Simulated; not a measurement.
# GeH2 (singlet): one geometry, many settings at distance Ge1–H3 = 1.421 Å, part 2 of 2

Gaussian basis; the settings change from run to run. Earlier steps stand in the parts before.

## (7) MRCISD+Q(4,5)/6-31G

in.yaml

```yaml
crystal:
  periodic: [false, false, false]
  atoms:
    - {symbol: Ge, position_ang: [0.000000, -0.028622, 0.001662]}
    - {symbol: H, position_ang: [0.000000, 1.092228, -1.131826]}
    - {symbol: H, position_ang: [0.000000, 0.970522, 1.012083]}
basis:
  gaussian: {orbitals: 6-31G}
correlation: {method: fic_mrcisd_q, electrons: outside_noble_gas, active_space: {window: {electrons: 4, orbitals: 5}}}
```

On the command line:

```
$ dft run in.yaml --threads 1 --pin off --events-out ev --progress --plain --max-ram 2393MiB
```

Standard output:

```text
Functional definition: HF
  name "HF"
  cite "Fock, Z. Phys. 61, 126 (1930) doi:10.1007/BF01340294"
  parent pbe
  exchange = exact_x
  correlation = 0
315 factors; integrals over basis functions are off by at most 6.5e-4 eV
mean field evaluation 1: about -56493.7908 eV, gradient 6.2e0 eV
mean field evaluation 2: about -56493.7917 eV, gradient 6.2e0 eV
mean field evaluation 4: about -56493.9909 eV, gradient 1.0e0 eV
mean field evaluation 8: about -56493.9938 eV, gradient 9.9e-7 eV
mean field -56493.99383722 eV, -2076.1159805136 hartree, gradient 6.7e-6 eV, S^2 0.000000; 0 other end points of the search recorded, 0 dependent functions left out; unrestricted orbitals would lower it
reference -56493.99383722 eV, -2076.1159805136 hartree; 17, 17 occupied and 16, 16 virtual orbitals, 315 factors
state -56494.86554393 eV, -2076.1480151441 hartree
contracted CI cycle   1: correlation 0.00000000 eV, 0.0000000000 hartree, residual 6.59e0 eV
contracted CI cycle   2: correlation -0.76319348 eV, -0.0280468430 hartree, residual 1.68e0 eV
contracted CI cycle   3: correlation -0.81735133 eV, -0.0300371072 hartree, residual 6.23e-1 eV
contracted CI cycle   4: correlation -0.82457487 eV, -0.0303025677 hartree, residual 2.43e-1 eV
contracted CI cycle   5: correlation -0.82552846 eV, -0.0303376113 hartree, residual 8.85e-2 eV
contracted CI cycle   6: correlation -0.82567003 eV, -0.0303428141 hartree, residual 3.78e-2 eV
contracted CI cycle   7: correlation -0.82569491 eV, -0.0303437282 hartree, residual 1.52e-2 eV
contracted CI cycle   8: correlation -0.82569907 eV, -0.0303438812 hartree, residual 6.31e-3 eV
contracted CI cycle   9: correlation -0.82569980 eV, -0.0303439080 hartree, residual 2.47e-3 eV
contracted CI cycle  10: correlation -0.82569992 eV, -0.0303439123 hartree, residual 9.26e-4 eV
state -56494.86554393 eV, -2076.1480151441 hartree; corrected -56495.70958444 eV, -2076.1790330609 hartree
Total energy: -56495.70958444 eV, -2076.1790330609 hartree
```

Run time: 1.2 s. Hardware: 1 thread of Intel Xeon Platinum 8488C, shared host.

From the report: 52 determinants; active occupations 1.97, 1.95, 0.04, 0.03, 0.00.

## (8) CCSDT(Q)/B/cc-pVDZ

in.yaml

```yaml
crystal:
  periodic: [false, false, false]
  atoms:
    - {symbol: Ge, position_ang: [0.000000, -0.028622, 0.001662]}
    - {symbol: H, position_ang: [0.000000, 1.092228, -1.131826]}
    - {symbol: H, position_ang: [0.000000, 0.970522, 1.012083]}
basis:
  gaussian: {orbitals: cc-pVDZ}
magnetization: {spin_polarized: false}
hamiltonian: {xc: {name: B3LYP}}
correlation: {method: ccsdt_q_b, electrons: outside_noble_gas}
accuracy: high
```

Same command.

Standard output:

```text
Functional definition: B3LYP
  name "B3LYP"
  cite "Stephens, Devlin, Chabalowski & Frisch, J. Phys. Chem. 98, 11623 (1994) doi:10.1021/j100096a001"
  cite "Becke, Phys. Rev. A 38, 3098 (1988) doi:10.1103/PhysRevA.38.3098"
  cite "Lee, Yang & Parr, Phys. Rev. B 37, 785 (1988) doi:10.1103/PhysRevB.37.785"
  cite "Vosko, Wilk & Nusair, Can. J. Phys. 58, 1200 (1980) doi:10.1139/p80-159"
  parameter a0 = 0.2
  parameter ax = 0.72
  parameter ac = 0.81
  exchange = (1 - a0 - ax)*slater_x + ax*b88_x + a0*exact_x
  correlation = (1 - ac)*vwn_rpa_c + ac*lyp_c
731 factors; integrals over basis functions are off by at most 4.4e-9 eV
mean field evaluation 1: about -56549.0424 eV, gradient 9.5e0 eV
mean field evaluation 2: about -56549.0650 eV, gradient 9.4e0 eV
mean field evaluation 4: about -56549.4174 eV, gradient 8.1e-1 eV
mean field evaluation 8: about -56549.4212 eV, gradient 4.1e-3 eV
mean field evaluation 16: about -56549.4212 eV, gradient 4.4e-8 eV
mean field -56549.42117609 eV, -2078.1528976470 hartree, gradient 4.4e-8 eV, S^2 0.000000; 0 other end points of the search recorded, 0 dependent functions left out
14 core orbitals not correlated: weight in the atoms' cores, before any rotation towards them, 0.999 or more for the frozen orbitals, at most 0.000 for the correlated occupied ones
reference -56502.33522938 eV, -2076.4225210214 hartree; 3, 3 occupied and 20, 20 virtual orbitals, 731 factors
second order -2.35496716 eV of doubles, -0.11536356 eV of singles
cycle   1  -2.92043508 eV  change   -4.5e-1 eV  update   5.8e-2
cycle   2  -3.16796469 eV  change   -2.5e-1 eV  update   2.6e-2
cycle   3  -3.17540217 eV  change   -7.4e-3 eV  update   8.8e-3
cycle   4  -3.17897300 eV  change   -3.6e-3 eV  update   4.6e-3
cycle   5  -3.17814738 eV  change    8.3e-4 eV  update   1.7e-3
cycle   6  -3.17828141 eV  change   -1.3e-4 eV  update   6.5e-4
cycle   7  -3.17863469 eV  change   -3.5e-4 eV  update   2.3e-4
cycle   8  -3.17855144 eV  change    8.3e-5 eV  update   7.3e-5
cycle   9  -3.17851911 eV  change    3.2e-5 eV  update   2.2e-5
cycle  10  -3.17853202 eV  change   -1.3e-5 eV  update   8.5e-6
cycle  11  -3.17853356 eV  change   -1.5e-6 eV  update   3.6e-6
cycle  12  -3.17853270 eV  change    8.7e-7 eV  update   1.6e-6
cycle  13  -3.17853121 eV  change    1.5e-6 eV  update   4.6e-7
cycle  14  -3.17853135 eV  change   -1.4e-7 eV  update   1.5e-7
cycle  15  -3.17853137 eV  change   -1.5e-8 eV  update   5.9e-8
cycle  16  -3.17853144 eV  change   -7.3e-8 eV  update   2.9e-8
cycle  17  -3.17853143 eV  change    1.1e-8 eV  update   1.9e-8
cycle  18  -3.17853141 eV  change    2.0e-8 eV  update   2.4e-8
cycle  19  -3.17853140 eV  change    1.1e-8 eV  update   1.3e-8
cycle  20  -3.17853139 eV  change    1.0e-8 eV  update   6.5e-9
cycle  21  -3.17853138 eV  change    2.9e-9 eV  update   2.8e-9
cycle  22  -3.17853138 eV  change   8.8e-10 eV  update   1.2e-9
cycle  23  -3.17853138 eV  change  -1.4e-10 eV  update  2.8e-10
perturbative correction -0.00223657 eV, -0.0000821925 hartree
Total energy: -56505.51599734 eV, -2076.5394120878 hartree
```

Wall time 2.4 s (1 thread of Intel Xeon Platinum 8488C, shared host).

From the report: correlation -3.1808 eV; T1 0.017; largest double amplitude 0.11. The orbitals are Kohn-Sham ones, so correlation energy and T1 don't compare with those on Hartree-Fock orbitals.

## (9) CCSDT(Q)/B/cc-pVDZ

in.yaml: that of step 8 with these lines changed.

```diff
@@ -8,5 +8,4 @@
   gaussian: {orbitals: cc-pVDZ}
-magnetization: {spin_polarized: false}
+magnetization: {spin_polarized: true, initial_magnetization: 0}
 hamiltonian: {xc: {name: B3LYP}}
 correlation: {method: ccsdt_q_b, electrons: outside_noble_gas}
-accuracy: high
```

Launched as before.

Standard output:

```text
Functional definition: B3LYP
  name "B3LYP"
  cite "Stephens, Devlin, Chabalowski & Frisch, J. Phys. Chem. 98, 11623 (1994) doi:10.1021/j100096a001"
  cite "Becke, Phys. Rev. A 38, 3098 (1988) doi:10.1103/PhysRevA.38.3098"
  cite "Lee, Yang & Parr, Phys. Rev. B 37, 785 (1988) doi:10.1103/PhysRevB.37.785"
  cite "Vosko, Wilk & Nusair, Can. J. Phys. 58, 1200 (1980) doi:10.1139/p80-159"
  parameter a0 = 0.2
  parameter ax = 0.72
  parameter ac = 0.81
  exchange = (1 - a0 - ax)*slater_x + ax*b88_x + a0*exact_x
  correlation = (1 - ac)*vwn_rpa_c + ac*lyp_c
718 factors; integrals over basis functions are off by at most 2.4e-7 eV
mean field evaluation 1: about -56549.0470 eV, gradient 6.7e0 eV
mean field evaluation 2: about -56549.0629 eV, gradient 6.6e0 eV
mean field evaluation 4: about -56549.4173 eV, gradient 5.7e-1 eV
mean field evaluation 8: about -56549.4210 eV, gradient 2.8e-3 eV
mean field evaluation 16: about -56548.6676 eV, gradient 3.2e0 eV
mean field -56549.42102922 eV, -2078.1528922494 hartree, gradient 2.7e-7 eV, S^2 0.000000; 2 other end points of the search recorded, 0 dependent functions left out
14 core orbitals not correlated: weight in the atoms' cores, before any rotation towards them, 0.999 or more for the frozen orbitals, at most 0.000 for the correlated occupied ones
reference -56502.33522851 eV, -2076.4225209893 hartree; 3, 3 occupied and 20, 20 virtual orbitals, 718 factors
second order -2.35496762 eV of doubles, -0.11536354 eV of singles
cycle   1  -2.92043604 eV  change   -4.5e-1 eV  update   5.8e-2
cycle   2  -3.16629762 eV  change   -2.5e-1 eV  update   2.6e-2
cycle   3  -3.17480612 eV  change   -8.5e-3 eV  update   8.8e-3
cycle   4  -3.17920568 eV  change   -4.4e-3 eV  update   4.7e-3
cycle   5  -3.17814542 eV  change    1.1e-3 eV  update   1.7e-3
cycle   6  -3.17827787 eV  change   -1.3e-4 eV  update   6.6e-4
cycle   7  -3.17863990 eV  change   -3.6e-4 eV  update   2.3e-4
cycle   8  -3.17855109 eV  change    8.9e-5 eV  update   7.3e-5
cycle   9  -3.17852024 eV  change    3.1e-5 eV  update   2.2e-5
cycle  10  -3.17853323 eV  change   -1.3e-5 eV  update   8.5e-6
cycle  11  -3.17853473 eV  change   -1.5e-6 eV  update   3.6e-6
cycle  12  -3.17853369 eV  change    1.0e-6 eV  update   1.6e-6
cycle  13  -3.17853223 eV  change    1.5e-6 eV  update   4.6e-7
cycle  14  -3.17853240 eV  change   -1.7e-7 eV  update   1.5e-7
perturbative correction -0.00223658 eV, -0.0000821927 hartree
Total energy: -56505.51599749 eV, -2076.5394120933 hartree
```

Run time: 3.4 s. Hardware: 1 thread of Intel Xeon Platinum 8488C, shared host.

From the report: ⟨S²⟩ of the determinant 0.000 (pure singlet: 0.00); correlation -3.1808 eV; T1 0.017; largest double amplitude 0.11. The orbitals are Kohn-Sham ones, so correlation energy and T1 don't compare with those on Hartree-Fock orbitals.

## (10) CCSDT(Q) on RHF/def2-mTZVP

in.yaml

```yaml
crystal:
  periodic: [false, false, false]
  atoms:
    - {symbol: Ge, position_ang: [0.000000, -0.028622, 0.001662]}
    - {symbol: H, position_ang: [0.000000, 1.092228, -1.131826]}
    - {symbol: H, position_ang: [0.000000, 0.970522, 1.012083]}
basis:
  gaussian: {orbitals: def2-mTZVP}
magnetization: {spin_polarized: false}
correlation: {method: ccsdt_q, electrons: outside_noble_gas}
```

The command is unchanged.

Standard output:

```text
Functional definition: HF
  name "HF"
  cite "Fock, Z. Phys. 61, 126 (1930) doi:10.1007/BF01340294"
  parent pbe
  exchange = exact_x
  correlation = 0
636 factors; integrals over basis functions are off by at most 1.9e-7 eV
mean field evaluation 1: about -56503.0819 eV, gradient 7.5e0 eV
mean field evaluation 2: about -56503.0822 eV, gradient 7.5e0 eV
mean field evaluation 4: about -56503.3681 eV, gradient 1.6e0 eV
mean field evaluation 8: about -56503.3723 eV, gradient 1.4e-3 eV
mean field evaluation 16: about -56503.3723 eV, gradient 2.0e-6 eV
mean field -56503.37231639 eV, -2076.4606332661 hartree, gradient 2.0e-6 eV, S^2 0.000000; 0 other end points of the search recorded, 0 dependent functions left out; unrestricted orbitals would lower it
14 core orbitals not correlated: weight in the atoms' cores, before any rotation towards them, 0.999 or more for the frozen orbitals, at most 0.001 for the correlated occupied ones
reference -56503.37231639 eV, -2076.4606332661 hartree; 3, 3 occupied and 25, 25 virtual orbitals, 636 factors
second order -1.92532418 eV of doubles, -0.00000000 eV of singles
cycle   1  -2.33420425 eV  change   -4.1e-1 eV  update   6.2e-2
cycle   2  -2.59423614 eV  change   -2.6e-1 eV  update   2.9e-2
cycle   3  -2.61001892 eV  change   -1.6e-2 eV  update   8.7e-3
cycle   4  -2.61209906 eV  change   -2.1e-3 eV  update   3.9e-3
cycle   5  -2.61119925 eV  change    9.0e-4 eV  update   1.6e-3
cycle   6  -2.61101121 eV  change    1.9e-4 eV  update   6.4e-4
cycle   7  -2.61144361 eV  change   -4.3e-4 eV  update   2.3e-4
cycle   8  -2.61137793 eV  change    6.6e-5 eV  update   6.9e-5
cycle   9  -2.61133925 eV  change    3.9e-5 eV  update   2.2e-5
cycle  10  -2.61135957 eV  change   -2.0e-5 eV  update   7.7e-6
cycle  11  -2.61136017 eV  change   -6.0e-7 eV  update   3.0e-6
cycle  12  -2.61135926 eV  change    9.1e-7 eV  update   1.4e-6
cycle  13  -2.61135816 eV  change    1.1e-6 eV  update   4.2e-7
cycle  14  -2.61135827 eV  change   -1.0e-7 eV  update   1.6e-7
perturbative correction -0.00167420 eV, -0.0000615257 hartree
Total energy: -56505.98534886 eV, -2076.5566604381 hartree
```

It took 1.1 s on 1 thread of Intel Xeon Platinum 8488C, shared host.

From the report: correlation -2.6130 eV; T1 0.014; largest double amplitude 0.10.

## (11) All runs side by side

Where basis and cores are those of an earlier FCI/cc-pVDZ run (-56505.6853 eV), and the state is the same kind, the miss against it is given.

```
                                 level         correlated  functions  energy (eV)  from FCI (meV)    time
                    MP2 on RHF/cc-pVDZ  outside noble gas         37  -56504.9154           769.8  0.54 s
   BCCD(T)/cc-pVDZ (on B3LYP orbitals)            valence         37  -56506.1680                   2.4 s
              CCSD(T) on RHF/def2-SVPD            valence         54  -56502.9905                   3.4 s
                    CASSCF(4,2)/6-31G*                            39  -56495.6102                   3.1 s
        MRCISD+Q(relaxed)(2,5)/cc-pVDZ  outside noble gas         37  -56505.7084           -23.2   1.5 s
                   MRCISD+Q(4,5)/6-31G  outside noble gas         33  -56495.7096                   1.2 s
CCSDT(Q)/B/cc-pVDZ (on B3LYP orbitals)  outside noble gas         37  -56505.5160           169.3   2.4 s
CCSDT(Q)/B/cc-pVDZ (on B3LYP orbitals)  outside noble gas         37  -56505.5160           169.3   3.4 s
            CCSDT(Q) on RHF/def2-mTZVP  outside noble gas         42  -56505.9853                   1.1 s
```

## (12) Results

The summary covers parts 1 to 2.

| quantity | value |
| --- | --- |
| runs | 9 |
| quickest | MP2 on RHF/cc-pVDZ, 0.54 s |
| slowest | CCSDT(Q)/B/cc-pVDZ (on B3LYP orbitals), 3.4 s |

Total energies in different bases, with other cores or another treatment of relativity can't be set against each other. CCSDT(Q)/B/cc-pVDZ (on B3LYP orbitals) took 6 times as long as MP2 on RHF/cc-pVDZ; the jobs differ in more than the method. Among the correlated runs with a miss given, it spans -23 to +770 meV. Cores frozen from Kohn-Sham orbitals shift the total energy.
